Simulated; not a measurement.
# CH4BFS: one molecule under many settings

Aim: run CH4BFS under a spread of inputs, and see what each costs and gives.

Program: an electronic-structure code, Gaussian basis. Level of theory: the settings change from run to run. These are calculated values, not measurements.

### Step 1. The geometry

The geometry comes from an earlier relaxation with PBE0-D4 in a triple-zeta def2 set; it is a stationary point, not always the lowest conformer.

8 atoms, charge 0, spin multiplicity 1.

Atoms are counted from 1 here; the program's logs count them from 0.

Bond lengths: B1–C2 1.544 Å, B1–S4 2.067 Å, B1–H5 1.194 Å, B1–H6 1.194 Å, C2–F3 1.351 Å, C2–S4 1.894 Å, C2–H7 1.088 Å, S4–H8 1.343 Å. Angles: C2–B1–S4 61.2°, C2–B1–H5 118.8°, C2–B1–H6 117.5°, S4–B1–H5 110.3°, S4–B1–H6 106.1°, H5–B1–H6 122.4°, B1–C2–F3 121.9°, B1–C2–S4 73.1°, B1–C2–H7 124.1°, F3–C2–S4 110.2°, F3–C2–H7 110.0°, S4–C2–H7 108.5°, B1–S4–C2 45.6°, B1–S4–H8 100.0°, C2–S4–H8 96.0°.

### Step 2. BHLYP/def2-SVP

Set apart from the defaults: unrestricted orbitals, finite nuclei, D4 dispersion, high accuracy.

Input file in.yaml:

```yaml
crystal:
  periodic: [false, false, false]
  atoms:
    - {symbol: B, position_ang: [-0.410112, 0.835169, -0.209236]}
    - {symbol: C, position_ang: [0.795941, -0.092842, 0.053372]}
    - {symbol: F, position_ang: [1.685921, 0.155823, 1.039407]}
    - {symbol: S, position_ang: [-0.731688, -0.964604, 0.755423]}
    - {symbol: H, position_ang: [-0.921590, 0.823206, -1.287569]}
    - {symbol: H, position_ang: [-0.635627, 1.686946, 0.596866]}
    - {symbol: H, position_ang: [1.244944, -0.736579, -0.699927]}
    - {symbol: H, position_ang: [-0.935690, -1.764219, -0.304235]}
basis:
  gaussian: {orbitals: def2-SVP, nuclear_model: gaussian}
magnetization: {spin_polarized: true, initial_magnetization: 0}
hamiltonian: {xc: {name: BHLYP}, dispersion: d4}
accuracy: high
output: {forces: true}
```

Started as:

```bash
dft run in.yaml --threads 2 --pin off --events-out ev --progress --plain --max-ram 4352MiB
```

Standard output, cut to the lines that bear on the results:

```text
Functional definition: BHLYP
  name "BHLYP"
  cite "Becke, J. Chem. Phys. 98, 1372 (1993) doi:10.1063/1.464304"
  cite "Becke, Phys. Rev. A 38, 3098 (1988) doi:10.1103/PhysRevA.38.3098"
  cite "Lee, Yang & Parr, Phys. Rev. B 37, 785 (1988) doi:10.1103/PhysRevB.37.785"
[...]
1845 factors; integrals over basis functions are off by at most 4.1e-9 eV
[...]
mean field -15320.81945471 eV, -563.0297301361 hartree, gradient 1.1e-8 eV, S^2 0.000000; 0 other end points of the search recorded, 0 dependent functions left out
[...]
reference -15320.81947883 eV, -563.0297310225 hartree; 20, 20 occupied and 60, 60 virtual orbitals, 1845 factors
Total energy: -15320.99107038 eV, -563.0360368959 hartree
Atom 0 at    -0.410112     0.835169    -0.209236 Å, force     0.236444     0.229948    -0.079750 eV/Å
Atom 1 at     0.795941    -0.092842     0.053372 Å, force     0.282023     0.135874     0.386392 eV/Å
Atom 2 at     1.685921     0.155823     1.039407 Å, force    -0.396905    -0.060803    -0.391777 eV/Å
Atom 3 at    -0.731688    -0.964604     0.755423 Å, force    -0.063653    -0.371858     0.079520 eV/Å
Atom 4 at    -0.921590     0.823206    -1.287569 Å, force    -0.039565    -0.002939    -0.047857 eV/Å
Atom 5 at    -0.635627     1.686946     0.596866 Å, force     0.006305     0.042734     0.006721 eV/Å
Atom 6 at     1.244944    -0.736579    -0.699927 Å, force    -0.003438     0.025313    -0.022533 eV/Å
Atom 7 at    -0.935690    -1.764219    -0.304235 Å, force    -0.021210     0.001732     0.069284 eV/Å
Dipole moment:    -0.086794    -0.492274    -0.279598 e Å
```

Run time: 8 s. Hardware: 2 threads of Arm Neoverse V1, shared host; peak memory 0.35 GiB.

Largest force 0.561 eV/Å, dipole 2.75 D, ⟨S²⟩ 0.000.

### Step 3. wPBEh/cc-pVDZ

Set apart from the defaults: atoms shaken by 0.08 Å.

Input file in.yaml:

```yaml
crystal:
  periodic: [false, false, false]
  atoms:
    - {symbol: B, position_ang: [-0.662346, 0.788381, -0.337646]}
    - {symbol: C, position_ang: [0.853121, -0.123314, 0.159647]}
    - {symbol: F, position_ang: [1.696735, 0.154861, 0.995355]}
    - {symbol: S, position_ang: [-0.725964, -0.912856, 0.661785]}
    - {symbol: H, position_ang: [-0.940374, 0.829673, -1.273782]}
    - {symbol: H, position_ang: [-0.630272, 1.780155, 0.697876]}
    - {symbol: H, position_ang: [1.326820, -0.811881, -0.649866]}
    - {symbol: H, position_ang: [-1.023852, -1.787495, -0.200123]}
basis:
  gaussian: {orbitals: cc-pVDZ}
hamiltonian: {xc: {name: wPBEh}}
output: {forces: true}
```

Same command.

Standard output, cut to the lines that bear on the results:

```text
Functional definition: wPBEh
  name "wPBEh"
  cite "Heyd, Scuseria & Ernzerhof, J. Chem. Phys. 118, 8207 (2003) doi:10.1063/1.1564060"
  cite "Krukau, Vydrov, Izmaylov & Scuseria, J. Chem. Phys. 125, 224106 (2006) doi:10.1063/1.2404663"
  cite "Heyd & Scuseria, J. Chem. Phys. 120, 7274 (2004) doi:10.1063/1.1668634"
  cite "Ernzerhof & Perdew, J. Chem. Phys. 109, 3313 (1998) doi:10.1063/1.476928"
  cite "Perdew, Burke & Ernzerhof, Phys. Rev. Lett. 77, 3865 (1996) doi:10.1103/PhysRevLett.77.3865"
  parent pbe
[...]
756 factors; integrals over basis functions are off by at most 9.5e-4 eV
71 factors; integrals over basis functions are off by at most 4.0e-7 eV
[...]
mean field -15319.38864238 eV, -562.9771487529 hartree, gradient 1.6e-5 eV, S^2 0.000000; 0 other end points of the search recorded, 0 dependent functions left out
[...]
reference -15319.38867181 eV, -562.9771498346 hartree; 20, 20 occupied and 60, 60 virtual orbitals, 756 factors
Total energy: -15319.38867181 eV, -562.9771498346 hartree
Atom 0 at    -0.662346     0.788381    -0.337646 Å, force     6.463182     0.587429    13.147416 eV/Å
Atom 1 at     0.853121    -0.123314     0.159647 Å, force    -4.926670    -1.198537    -9.213496 eV/Å
Atom 2 at     1.696735     0.154861     0.995355 Å, force     4.109874     1.750758     5.634437 eV/Å
Atom 3 at    -0.725964    -0.912856     0.661785 Å, force    -0.967321     1.909752     3.487451 eV/Å
Atom 4 at    -0.940374     0.829673    -1.273782 Å, force    -2.936291     0.302265    -9.331473 eV/Å
Atom 5 at    -0.630272     1.780155     0.697876 Å, force    -0.690797    -1.994285    -2.327501 eV/Å
Atom 6 at     1.326820    -0.811881    -0.649866 Å, force    -0.924905     0.850643     0.950463 eV/Å
Atom 7 at    -1.023852    -1.787495    -0.200123 Å, force    -0.127070    -2.208025    -2.347296 eV/Å
Dipole moment:    -0.012872    -0.591811    -0.164949 e Å
```

Wall time 1.9 s (2 threads of Arm Neoverse V1, shared host).

Largest force 14.662 eV/Å, dipole 2.95 D.

### Step 4. HF/def2-mTZVP

Options: charge -1, multiplicity 2, the search for lower states set to off.

Input file in.yaml:

```yaml
crystal:
  periodic: [false, false, false]
  atoms:
    - {symbol: B, position_ang: [-0.410112, 0.835169, -0.209236]}
    - {symbol: C, position_ang: [0.795941, -0.092842, 0.053372]}
    - {symbol: F, position_ang: [1.685921, 0.155823, 1.039407]}
    - {symbol: S, position_ang: [-0.731688, -0.964604, 0.755423]}
    - {symbol: H, position_ang: [-0.921590, 0.823206, -1.287569]}
    - {symbol: H, position_ang: [-0.635627, 1.686946, 0.596866]}
    - {symbol: H, position_ang: [1.244944, -0.736579, -0.699927]}
    - {symbol: H, position_ang: [-0.935690, -1.764219, -0.304235]}
basis:
  gaussian: {orbitals: def2-mTZVP}
total_charge: -1
magnetization: {spin_polarized: true, initial_magnetization: 1}
hamiltonian: {xc: {name: HF}}
scf: {lower_state_search: off}
output: {forces: true}
```

Launched as before.

Standard output, cut to the lines that bear on the results:

```text
Functional definition: HF
  name "HF"
  cite "Fock, Z. Phys. 61, 126 (1930) doi:10.1007/BF01340294"
  parent pbe
[...]
836 factors; integrals over basis functions are off by at most 9.8e-4 eV
[...]
mean field -15286.84108176 eV, -561.7810479616 hartree, gradient 2.3e-6 eV, S^2 0.760559; 0 other end points of the search recorded, 0 dependent functions left out
[...]
reference -15286.84108176 eV, -561.7810479616 hartree; 21, 20 occupied and 70, 71 virtual orbitals, 836 factors
Total energy: -15286.84108176 eV, -561.7810479616 hartree
Atom 0 at    -0.410112     0.835169    -0.209236 Å, force     0.037234    -0.017696     0.266787 eV/Å
Atom 1 at     0.795941    -0.092842     0.053372 Å, force    -0.437316    -0.716702    -0.775903 eV/Å
Atom 2 at     1.685921     0.155823     1.039407 Å, force     0.404653     0.135443     0.245391 eV/Å
Atom 3 at    -0.731688    -0.964604     0.755423 Å, force    -0.258006     1.828956     3.683890 eV/Å
Atom 4 at    -0.921590     0.823206    -1.287569 Å, force     0.053815     0.104316     0.033788 eV/Å
Atom 5 at    -0.635627     1.686946     0.596866 Å, force    -0.023434     0.298393    -0.265841 eV/Å
Atom 6 at     1.244944    -0.736579    -0.699927 Å, force    -0.097204     0.149570    -0.013895 eV/Å
Atom 7 at    -0.935690    -1.764219    -0.304235 Å, force     0.320258    -1.782280    -3.174217 eV/Å
Dipole moment:     0.348127     0.115049     0.307694 e Å
Checks for a lower state left out: stability, starts, cluster_reference, orbital_swaps, neighbouring_geometries, increment
```

Wall time 1.3 s (2 threads of Arm Neoverse V1, shared host).

Largest force 4.121 eV/Å, ⟨S²⟩ 0.761.

### Step 5. wB97X/cc-pVDZ

Set apart from the defaults: multiplicity 3, atoms shaken by 0.03 Å, the search for lower states set to full.

Input file in.yaml:

```yaml
crystal:
  periodic: [false, false, false]
  atoms:
    - {symbol: B, position_ang: [-0.343327, 0.810347, -0.185852]}
    - {symbol: C, position_ang: [0.803146, -0.142183, 0.022891]}
    - {symbol: F, position_ang: [1.688455, 0.101009, 1.010240]}
    - {symbol: S, position_ang: [-0.780190, -0.987261, 0.785288]}
    - {symbol: H, position_ang: [-0.920386, 0.861030, -1.306060]}
    - {symbol: H, position_ang: [-0.622273, 1.714090, 0.599993]}
    - {symbol: H, position_ang: [1.268041, -0.744073, -0.695111]}
    - {symbol: H, position_ang: [-0.966847, -1.819368, -0.249375]}
basis:
  gaussian: {orbitals: cc-pVDZ}
magnetization: {spin_polarized: true, initial_magnetization: 2}
hamiltonian: {xc: {name: wB97X}}
scf: {lower_state_search: full}
output: {forces: true}
```

Same command.

Standard output, cut to the lines that bear on the results:

```text
Functional definition: wB97X
  name "wB97X"
  cite "Chai & Head-Gordon, J. Chem. Phys. 128, 084106 (2008) doi:10.1063/1.2834918"
  cite "Becke, J. Chem. Phys. 107, 8554 (1997) doi:10.1063/1.475007"
[...]
  # The coefficients of nought are those of the uniform gas.
[...]
      + exact_x_lr(omega)
[...]
      + integral(e_c_pw_opposite_spin*poly(b97_u_opposite, 1, cos1, cos2, cos3, cos4))
757 factors; integrals over basis functions are off by at most 8.2e-4 eV
238 factors; integrals over basis functions are off by at most 1.1e-5 eV
[...]
mean field -15323.05589060 eV, -563.1119176391 hartree, gradient 5.5e-6 eV, S^2 2.006502; 10 other end points of the search recorded, 0 dependent functions left out
[...]
reference -15323.05586819 eV, -563.1119168156 hartree; 21, 19 occupied and 59, 61 virtual orbitals, 757 factors
Total energy: -15323.05586819 eV, -563.1119168156 hartree
Atom 0 at    -0.343327     0.810347    -0.185852 Å, force    -4.671279     1.030115    -0.158945 eV/Å
Atom 1 at     0.803146    -0.142183     0.022891 Å, force     7.919674     1.181101    -1.657945 eV/Å
Atom 2 at     1.688455     0.101009     1.010240 Å, force    -0.510818     0.206196     0.187904 eV/Å
Atom 3 at    -0.780190    -0.987261     0.785288 Å, force    -5.975432    -1.207480     3.672309 eV/Å
Atom 4 at    -0.920386     0.861030    -1.306060 Å, force     0.988131    -0.172960     0.789728 eV/Å
Atom 5 at    -0.622273     1.714090     0.599993 Å, force     0.713061    -0.402975    -0.246755 eV/Å
Atom 6 at     1.268041    -0.744073    -0.695111 Å, force     0.949888    -0.748604    -1.758823 eV/Å
Atom 7 at    -0.966847    -1.819368    -0.249375 Å, force     0.586775     0.114607    -0.827472 eV/Å
Dipole moment:     0.046226    -0.281165    -0.277984 e Å
```

Wall time 56 s (2 threads of Arm Neoverse V1, shared host); peak memory 0.3 GiB.

Largest force 8.177 eV/Å, dipole 1.91 D, ⟨S²⟩ 2.007.

### Step 6. revPBE0/cc-pVTZ

This run has the search for lower states set to off.

Input file in.yaml:

```yaml
crystal:
  periodic: [false, false, false]
  atoms:
    - {symbol: B, position_ang: [-0.410112, 0.835169, -0.209236]}
    - {symbol: C, position_ang: [0.795941, -0.092842, 0.053372]}
    - {symbol: F, position_ang: [1.685921, 0.155823, 1.039407]}
    - {symbol: S, position_ang: [-0.731688, -0.964604, 0.755423]}
    - {symbol: H, position_ang: [-0.921590, 0.823206, -1.287569]}
    - {symbol: H, position_ang: [-0.635627, 1.686946, 0.596866]}
    - {symbol: H, position_ang: [1.244944, -0.736579, -0.699927]}
    - {symbol: H, position_ang: [-0.935690, -1.764219, -0.304235]}
basis:
  gaussian: {orbitals: cc-pVTZ}
hamiltonian: {xc: {name: revPBE0}}
scf: {lower_state_search: off}
output: {forces: true}
```

Launched as before.

Standard output, cut to the lines that bear on the results:

```text
Functional definition: revPBE0
  name "revPBE0"
  cite "Zhang & Yang, Phys. Rev. Lett. 80, 890 (1998) doi:10.1103/PhysRevLett.80.890"
  cite "Adamo & Barone, J. Chem. Phys. 110, 6158 (1999) doi:10.1063/1.478522"
  cite "Perdew, Burke & Ernzerhof, Phys. Rev. Lett. 77, 3865 (1996) doi:10.1103/PhysRevLett.77.3865"
[...]
1055 factors; their error is unknown
[...]
mean field -15328.34704317 eV, -563.3063639097 hartree, gradient 9.3e-6 eV, S^2 0.000000; 0 other end points of the search recorded, 0 dependent functions left out
[...]
reference -15328.34707427 eV, -563.3063650526 hartree; 20, 20 occupied and 160, 160 virtual orbitals, 1055 factors
Total energy: -15328.34707427 eV, -563.3063650526 hartree
Atom 0 at    -0.410112     0.835169    -0.209236 Å, force    -0.061325     0.161206    -0.056142 eV/Å
Atom 1 at     0.795941    -0.092842     0.053372 Å, force     0.174626     0.013069    -0.143967 eV/Å
Atom 2 at     1.685921     0.155823     1.039407 Å, force     0.101375     0.027399     0.102506 eV/Å
Atom 3 at    -0.731688    -0.964604     0.755423 Å, force    -0.165182    -0.165668     0.142876 eV/Å
Atom 4 at    -0.921590     0.823206    -1.287569 Å, force    -0.009866     0.003294    -0.003555 eV/Å
Atom 5 at    -0.635627     1.686946     0.596866 Å, force    -0.003676     0.006912    -0.010630 eV/Å
Atom 6 at     1.244944    -0.736579    -0.699927 Å, force    -0.013901    -0.002288     0.006353 eV/Å
Atom 7 at    -0.935690    -1.764219    -0.304235 Å, force    -0.022052    -0.043924    -0.037441 eV/Å
Dipole moment:    -0.060379    -0.459953    -0.232860 e Å
Checks for a lower state left out: stability, starts, cluster_reference, orbital_swaps, neighbouring_geometries, increment
```

It took 3 s on 2 threads of Arm Neoverse V1, shared host; peak memory 0.36 GiB.

Largest force 0.274 eV/Å, dipole 2.49 D.

(Part 1 of 2 ends here.)
